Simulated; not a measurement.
# H on a two-dimensional sheet of SnO: a line through an energy map, part 4 of 4

One line of a two-coordinate grid on H on a two-dimensional sheet of SnO (4 atoms of substrate and one adsorbate in a 1 × 1 cell): position of H5 along the second surface vector, from above Sn4 is varied, at position of H5 along the first surface vector, from above Sn4 = 0.000.

DFT PBE+D3(BJ), scalar-relativistic, plane waves, PAW.

## (7) Grid point (0/8, 4/8) of the map's two axes

Contents of input.yaml:

```yaml
crystal:
  lattice:
    - [3.8201629938, 0.0, 0.0]
    - [0.0, 3.8201629938, 0.0]
    - [0.0, 0.0, 19.4630415395]
  atoms:
    - { symbol: Sn, position: [0.75, 0.25, 0.205517724] }
    - { symbol: O, position: [0.25, 0.25, 0.2662235889] }
    - { symbol: O, position: [0.75, 0.75, 0.2662235889] }
    - { symbol: Sn, position: [0.25, 0.75, 0.3269294538] }
    - { symbol: H, position: [0.25, 1.25, 0.4707918606], spin: 1.0 }
basis:
  ecutwfc: 420
kpoints:
  mp_grid: { grid: [7, 7, 1] }
hamiltonian:
  xc: pbe
  pseudopotentials: { kind: paw, paw: { folder: soft_1 } }
  dispersion: d3bj
scf:
  occupations: { method: gaussian, width: 0.05 }
output:
  forces: true
  eigenvalues: true
  populations: true
magnetization:
  spin_polarized: true
efield:
  axis: 3
  dipole_correction: true
  ramp_width: 0.04
```

The run is started by

```bash
$ dft run input.yaml --threads 1 --pin off --max-ram 3072MiB --backend cpu --events-out ev --progress --plain --runs-dir out
```

The program printed:

```text
Warning: RAYON_NUM_THREADS=1 ignored (pool sized by the plan → 1); use --threads N
Engine: dft, aarch64-unknown-linux-gnu
Pseudopotentials: kind: paw
Pseudopotential: Sn, paw, valence charge 14, recommended cutoff 420 eV (normal), <dir>
Pseudopotential: O, paw, valence charge 6, recommended cutoff 420 eV (normal), <dir>
Pseudopotential: H, paw, valence charge 1, recommended cutoff 420 eV (normal), <dir>
Functional definition: PBE
  parameter kappa = 0.804
  parameter beta = 0.06672455060314922
  exchange = pbe_x(kappa = kappa, mu = beta*pi^2/3)
  correlation = pbe_c(beta = beta)
Crystal: 5 atoms, lattice volume = 284.037 Å³
Basis set: ecut = 420 eV, 5561 PW (Γ), exchange–correlation on 54×54×270 points (8 copies of the dense FFT grid, shifted against one another)
Bands: 26, of which v1, the nominal top of the filled ones, is band 21 counted from 1 (20 counted from 0)
Symmetry: 4 space group operations
k-points: 16 of 49
Non-local potential: Sn, projectors of the file, l = 0: 2, l = 1: 2, l = 2: 2, l = 3: 1
Non-local potential: O, projectors of the file, l = 0: 2, l = 1: 2, l = 2: 1
Non-local potential: H, projectors of the file, l = 0: 2, l = 1: 1
PAW form: soft (Blöchl's): semilocal exchange-correlation on the pseudo side does not see the compensation charge
PAW one-centre angular grid: Sn, 590 points (default); XC on 64 Gauss nodes
PAW one-centre angular grid: O, 110 points (default); XC on 64 Gauss nodes
PAW one-centre angular grid: H, 110 points (default); XC on 64 Gauss nodes
Starting moments: Σ|m| = 1 μB on 1 of 5 sites
Initial wavefunctions: pseudopotential atomic-orbital guess
Functional: x = pbe(κ = 0.804, μ = 0.2195149727645171), c = pbe(β = 0.06672455060314922)
SCF iter   1: F=—  HF=-13201.711028 eV  |F-HF|=—  |Δ(HF+E_count)|=         —  Δρ=3.53e-2 (↑3.53e-2 ↓3.48e-2)  dr2=1.66e1  dr2_m=6.35e-3  M=1.000 μB ∫|m|=1.005 μB  β_m=1.00  ethr=3.10e-3  p=0.000 e·Å  D=2.36e-6 V/Å  ΔV_dip=-0.00 eV  dr2_dipole=3.66e-5  V_vac-E_F(+/−)=5.90/5.90 eV  ⟨swp⟩=7.0  Hψ=4019  notcnv=0
efield: sawtooth ramp at fractional position 0.8182 (placed from the atoms, in the widest stretch of the axis that holds none; the zero of the levels goes with the place), width 0.0400; the density the first Hamiltonian is built on has a dipole p = 0.000 e·Å; the dipole correction subtracts the counter field D = 2.36e-6 V/Å, which shifts the + side's vacuum level by -0.00 eV against the − side's; the planar-averaged density in the ramp window peaks in size at 3.6e-6 e/Å³
preconditioner: auto → Resta (q_TF=auto, 1.976 Å⁻¹)  ε∞=1.6  [insulator: Δε(μ)=2.651 eV  Ē_g=18.157 eV  σ=0.050 eV  W_gap=1.00  n_scr=40 (ndim 8)  ℏωp=14.1 eV  f_vac=0.610  D(μ)=0.00/eV (n_scr^D=0)  ε∞_Penn≈1.6  vacuum switching on, ρ_ref=2.4e-2 e/Å³]
spin=Collinear: Resta preconditioning applied to the charge; magnetization (m = ρ↑ − ρ↓) channel mixes plain (no charge-response kernel on spin).
SCF iter   2: F=—  HF=-13197.789790 eV  |F-HF|=—  |Δ(HF+E_count)|=    3.92e0  Δρ=9.17e-3 (↑9.17e-3 ↓8.98e-3)  dr2=7.03e-1  dr2_m=2.54e-3  M=1.000 μB ∫|m|=1.013 μB  β_m=1.00  ethr=3.10e-3  p=0.001 e·Å  D=4.14e-4 V/Å  ΔV_dip=-0.01 eV  dr2_dipole=1.39e-3  V_vac-E_F(+/−)=4.42/4.42 eV  ⟨swp⟩=4.1  Hψ=2074  notcnv=0  defer=41  κ⁻¹=1.0e0(r=1)
SCF iter   3: F=—  HF=-13197.698556 eV  |F-HF|=—  |Δ(HF+E_count)|=   9.12e-2  Δρ=6.46e-3 (↑6.46e-3 ↓6.33e-3)  dr2=2.96e-1  dr2_m=1.04e-3  M=1.000 μB ∫|m|=1.014 μB  β_m=1.00  ethr=1.71e-3  p=-0.014 e·Å  D=-8.83e-3 V/Å  ΔV_dip=0.17 eV  dr2_dipole=4.69e-4  V_vac-E_F(+/−)=4.59/4.42 eV  ⟨swp⟩=2.0  Hψ=1193  notcnv=0  defer=41  κ⁻¹=6.2e-3(r=2)
SCF iter   4: F=—  HF=-13197.661262 eV  |F-HF|=—  |Δ(HF+E_count)|=   3.73e-2  Δρ=1.67e-3 (↑1.63e-3 ↓1.67e-3)  dr2=2.50e-2  dr2_m=3.56e-5  M=1.000 μB ∫|m|=1.015 μB  β_m=1.00  ethr=7.21e-4  p=-0.037 e·Å  D=-2.33e-2 V/Å  ΔV_dip=0.45 eV  dr2_dipole=3.89e-4  V_vac-E_F(+/−)=4.74/4.29 eV  ⟨swp⟩=2.6  Hψ=1540  notcnv=0  defer=41  κ⁻¹=1.6e-4(r=3)
SCF iter   5: F=—  HF=-13197.663188 eV  |F-HF|=—  |Δ(HF+E_count)|=   1.93e-3  Δρ=7.25e-4 (↑6.77e-4 ↓7.25e-4)  dr2=6.60e-3  dr2_m=6.63e-6  M=1.000 μB ∫|m|=1.015 μB  β_m=1.20  ethr=6.11e-5  p=-0.022 e·Å  D=-1.38e-2 V/Å  ΔV_dip=0.27 eV  dr2_dipole=4.62e-4  V_vac-E_F(+/−)=4.56/4.29 eV  ⟨swp⟩=3.2  Hψ=1570  notcnv=0  defer=41
Mixer restart at iter 5: flushing history
spin-set hold released at iteration 5 (site moments contracting): the magnetisation degrees of freedom join the quasi-Newton model from the next iteration; the mixer history was flushed
SCF iter   6: F=—  HF=-13197.662702 eV  |F-HF|=—  |Δ(HF+E_count)|=   4.86e-4  Δρ=2.72e-4 (↑2.61e-4 ↓2.72e-4)  dr2=7.11e-4  dr2_m=1.34e-6  M=1.000 μB ∫|m|=1.015 μB  β_m=0.31  ethr=1.61e-5  p=-0.029 e·Å  D=-1.87e-2 V/Å  ΔV_dip=0.36 eV  dr2_dipole=1.39e-6  V_vac-E_F(+/−)=4.63/4.26 eV  ⟨swp⟩=2.1  Hψ=1154  notcnv=0  defer=41
density mixer auto → msr1: gapped (density of states about μ 0.04 of a free-electron gas's, 40 screened modes)
SCF iter   7: F=—  HF=-13197.662997 eV  |F-HF|=—  |Δ(HF+E_count)|=   2.95e-4  Δρ=1.96e-4 (↑1.90e-4 ↓1.96e-4)  dr2=3.53e-4  dr2_m=5.81e-7  M=1.000 μB ∫|m|=1.015 μB  β_m=0.64  ethr=1.74e-6  p=-0.029 e·Å  D=-1.84e-2 V/Å  ΔV_dip=0.36 eV  dr2_dipole=3.85e-8  V_vac-E_F(+/−)=4.62/4.27 eV  ⟨swp⟩=1.0  Hψ=821  notcnv=0  defer=41
SCF iter   8: F=—  HF=-13197.663356 eV  |F-HF|=—  |Δ(HF+E_count)|=   3.59e-4  Δρ=3.83e-5 (↑3.83e-5 ↓3.34e-5)  dr2=3.62e-5  dr2_m=5.92e-8  M=1.000 μB ∫|m|=1.015 μB  β_m=0.52  ethr=8.60e-7  p=-0.028 e·Å  D=-1.75e-2 V/Å  ΔV_dip=0.34 eV  dr2_dipole=8.86e-6  V_vac-E_F(+/−)=4.62/4.28 eV  ⟨swp⟩=2.0  Hψ=1095  notcnv=0  defer=41
SCF iter   9: F=—  HF=-13197.663251 eV  |F-HF|=—  |Δ(HF+E_count)|=   1.05e-4  Δρ=1.42e-5 (↑1.19e-5 ↓1.42e-5)  dr2=1.69e-6  dr2_m=4.18e-8  M=1.000 μB ∫|m|=1.015 μB  β_m=0.56  ethr=8.83e-8  p=-0.029 e·Å  D=-1.83e-2 V/Å  ΔV_dip=0.36 eV  dr2_dipole=1.09e-7  V_vac-E_F(+/−)=4.63/4.27 eV  ⟨swp⟩=2.2  Hψ=1105  notcnv=0  defer=41
SCF iter  10: F=—  HF=-13197.663252 eV  |F-HF|=—  |Δ(HF+E_count)|=   9.89e-7  Δρ=5.14e-6 (↑5.14e-6 ↓4.40e-6)  dr2=1.74e-7  dr2_m=7.07e-9  M=1.000 μB ∫|m|=1.015 μB  β_m=0.64  ethr=4.11e-9  p=-0.029 e·Å  D=-1.82e-2 V/Å  ΔV_dip=0.35 eV  dr2_dipole=7.52e-10  V_vac-E_F(+/−)=4.63/4.27 eV  ⟨swp⟩=2.0  Hψ=1097  notcnv=0  defer=41
SCF iter  11: F=—  HF=-13197.663253 eV  |F-HF|=—  |Δ(HF+E_count)|=   2.54e-7  Δρ=4.95e-6 (↑4.91e-6 ↓4.95e-6)  dr2=2.51e-7  dr2_m=1.17e-9  M=1.000 μB ∫|m|=1.015 μB  β_m=0.49  ethr=2.44e-10  p=-0.029 e·Å  D=-1.82e-2 V/Å  ΔV_dip=0.35 eV  dr2_dipole=2.83e-9  V_vac-E_F(+/−)=4.63/4.27 eV  ⟨swp⟩=14.0  Hψ=4445  notcnv=0
SCF iter  12: F=-13197.663253 eV  HF=-13197.663253 eV  |F-HF|=4.88e-9  |Δ(HF+E_count)|=   2.73e-8  Δρ=6.88e-7 (↑6.66e-7 ↓6.88e-7)  dr2=3.19e-9  dr2_m=4.45e-10  M=1.000 μB ∫|m|=1.015 μB  ethr=2.44e-10  p=-0.029 e·Å  D=-1.82e-2 V/Å  ΔV_dip=0.35 eV  dr2_dipole=9.41e-11  V_vac-E_F(+/−)=4.63/4.27 eV  ⟨swp⟩=4.2  Hψ=3042  notcnv=0
SCF 1 converged in 12 iterations: F = -13197.663253 eV  dr2 = 3.19e-9
SCF converged after 12 iterations
Magnetization: 1.0000 μB (21.0000 up, 20.0000 down)
Absolute magnetization: 1.0141 μB (∫|ρ↑−ρ↓|, with the PAW one-centre terms)
Spin contamination: 0.0021 ħ² per cell (⟨S²⟩ above its minimum at these occupations)
Per-site moments (μB) at R_I (Å): [(0.00039763823357797165, 0.9264645915075692), (0.015871280694030383, 0.9264645915075692), (0.017808788184283646, 0.9264645915075692), (0.018205914292987048, 0.9264645915075694), (0.8719790520834692, 1.3981505602147735)]
Free energy (F): -13197.663253 eV
Harris-Foulkes:  -13197.663253 eV  (|F-HF|=4.88e-9)
Internal energy: -13197.663253 eV  (E = F + TS)
E sigma→0 (E₀):  -13197.663253 eV
Fermi energy:    -0.813267 eV
Dipole field:    D = -0.018236 V/Å  (p = -0.028624 e·Å, saw-weighted, corrected)
Work function:   Φ+ = 4.6260 eV   Φ− = 4.2710 eV
Levels:          The Fermi level and band energies are counted from a zero that moves with the ramp; work functions are not
--- Per-component energies (eV) ---
  E_band       = -606.626267
  E_kinetic    = 682.475303
  E_local      = -23878.949299  (includes V_loc(G=0)·N_el)
  E_nonlocal   = 395.548402
  E_hartree    = 11639.573903
  E_xc         = -401.801644
  E_vxc        = -351.649277  (∫ρ·V_xc dr)
  E_paw        = -9063.588342  (= ΣΔE_a)
  E_vpaw       = -732.232252  (= ΣTr[D̂ρ^β])
  E_aug_tail   = 0.001364  (compensation charges beyond the density's cutoff)
  E_efield     = 0.000261  (sawtooth field / dipole correction)
  E_vefield    = -0.973594  (∫n·V_field dr)
  E_ewald      = 7429.671820
  E_disp       = -0.595022  (pairwise vdW)
  E_smearing   = -0.000000  (= −TS)
  E_closure    = -0.000000  (closes the sum)
  Σ components = -13197.663253   (vs F -13197.663253, Δ=0.00e0)
--- Forces (eV/Å), atoms counted from 1 ---
  atom   1  Sn     0.00000000     0.00000000     0.02425227
  atom   2  O     -0.00000000     0.00000000    -0.01849571
  atom   3  O     -0.00000000     0.00000000    -0.00631304
  atom   4  Sn     0.00000000     0.00000000     0.08542266
  atom   5  H     -0.00000000     0.00000000    -0.08485338
  max |Σ_I F_I| component: 1.28e-5 eV/Å
--- Band table (eV; the first three rows and the last of 32) ---
  k-point 0 ↑: bands = ["-22.5110", "-22.1503", "-22.1079", "-22.1070", "-22.0979", "-22.0645", "-22.0616", "-22.0317", "-22.0260", "-22.0248", "-20.5856", "-18.0891", "-8.8359", "-6.5804", "-6.5796", "-5.7765", "-4.1259", "-4.0047", "-3.5982", "-3.5972", "-1.7554", "1.2462", "1.7293", "3.3139", "3.5687", "3.6932"]
  k-point 1 ↑: bands = ["-22.5016", "-22.1507", "-22.1106", "-22.1071", "-22.1019", "-22.0905", "-22.0620", "-22.0550", "-22.0265", "-22.0170", "-20.4233", "-18.1843", "-8.7842", "-6.5775", "-6.4538", "-5.9741", "-4.3658", "-4.0994", "-3.7748", "-3.4224", "-1.7532", "1.6587", "2.1338", "2.9154", "3.5128", "3.7943"]
  k-point 2 ↑: bands = ["-22.4755", "-22.2434", "-22.1166", "-22.1106", "-22.1059", "-22.1027", "-22.0548", "-22.0383", "-22.0292", "-22.0128", "-20.0124", "-18.4708", "-8.6102", "-6.6856", "-6.4187", "-6.0900", "-4.6635", "-4.2483", "-4.1531", "-3.1457", "-1.8515", "1.8814", "2.2772", "2.9925", "3.2186", "4.1379"]
  k-point 15 ↓: bands = ["-22.4386", "-22.4242", "-22.1205", "-22.1002", "-22.0883", "-22.0677", "-22.0158", "-22.0127", "-22.0080", "-21.9905", "-19.0125", "-18.8825", "-9.3196", "-9.1861", "-5.9217", "-5.6933", "-3.1889", "-2.9563", "-2.6992", "-2.4809", "0.7652", "1.2902", "1.9781", "3.2685", "3.7700", "4.8654"]
--- Löwdin populations: 5 sites ---
  site symbol       q [e]    m [muB]
     0     Sn     13.1688     0.0032
     1      O      6.7652     0.0170
     2      O      6.7657     0.0180
     3     Sn     13.1628     0.0217
     4      H      1.0115     0.9374
  spilling = 0.003072 (of n_electrons = 41.000000)
```

Run time: 32 s. Hardware: 1 thread of Arm Neoverse V1, shared host; peak memory 0.5 GiB.

From the log: gap on the mesh 1.83 eV; ionisation potential 5.54 eV (top face), 5.18 eV (bottom face); electron affinity 3.71 eV (top face), 3.36 eV (bottom face); dipole along +c -0.029 e·Å per cell.

## (8) What came out

What follows sums up all 4 parts.

| position of H5 along the second surface vector, from above Sn4 | step | energy (meV) | slope (meV per unit fraction) | band gap on the k-mesh (eV) | dipole moment (e·Å) |
| --- | --- | --- | --- | --- | --- |
| 0.000 | 3 | 3.9 | 0 | 1.55 | −0.086 |
| 0.125 | 4 | 1.4 | −28 | 1.58 | −0.080 |
| 0.250 | 5 | 0.0 | 12 | 1.66 | −0.061 |
| 0.375 | 6 | 3.4 | 32 | 1.76 | −0.039 |
| 0.500 | 7 | 5.7 | 0 | 1.83 | −0.029 |
| 0.625 | – | 3.4 | −32 | 1.76 | −0.039 |
| 0.750 | – | 0.0 | −12 | 1.66 | −0.061 |
| 0.875 | – | 1.4 | 28 | 1.58 | −0.080 |

Energies count from the lowest point of the line. Rows without a step come from runs not printed here or follow by symmetry. Slopes come from the forces (and the stress, where the cell changes), not from differences of energies.

What this shows: Along the line the energy is lowest at 0.250. The line crosses 2 dips, all of one depth. Energies and slopes round the minimum, fitted together, put the minimum at 0.2206, with a curvature of about 410 meV per (unit fraction)². The highest point computed, at 0.500, lies 5.7 meV above the lowest. This is one cut through a surface in two coordinates; it holds the lowest point sampled, which need not be a minimum. The host is rigid and the atom is kept to this plane, so wells and barriers of the map are not those of diffusion.

These are semilocal Kohn-Sham gaps, which aren't the measured quantity. Such gaps usually fall short of the measured ones.
